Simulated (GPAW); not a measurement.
TiCuSn:

```
Sn Cu Ti
1.0
     4.38903    0.00000    0.00000
    -2.19451    3.80101    0.00000
     0.00000    0.00000    6.00583
Sn Cu Ti
2 2 2
Direct
  0.33333 0.66667 0.24355
  0.66667 0.33333 0.74355
  0.33333 0.66667 0.77983
  0.66667 0.33333 0.27983
  0.00000 0.00000 0.99862
  0.00000 0.00000 0.49862
```

The cell comes from a database or a generator and needn't be the stable form of this composition.

Base run:

- Program: GPAW 26.7.0
- Functional: PBEsol
- Potentials or basis: PAW data sets generated in the run's folder for this functional
- Cutoff: 600 eV
- Basis: pw
- k mesh: 5 × 5 × 3
- Occupations: fermi-dirac, width 0.05 eV
- Spin: no spin polarisation

Its results: pressure -2.8 GPa; largest force 0.033 eV/Å.

The run is repeated on the same cell with these changes: functional from PBEsol to LDA; potentials or basis from PAW data sets generated in the run's folder for this functional to the program's PAW data sets (release 1.2.1) made for this functional. What comes out?

Pressure -7.0 GPa; largest force 0.089 eV/Å.

Caveats: with these Cu and Au data sets, volumes or pressures lay over 1.5 % or 2 GPa off other programs in two to four cells of ten.

Not every run made on this cell is shown here.

Wall time of the runs with 6 atoms in the input: LDA band structure, 2.2 min; PBEsol band structure, 2.2 min. They ran on one thread of AMD EPYC 9R45 (Zen 5). The times give a sense of scale, and aren't a controlled comparison. The hosts were shared, so the times are rough.
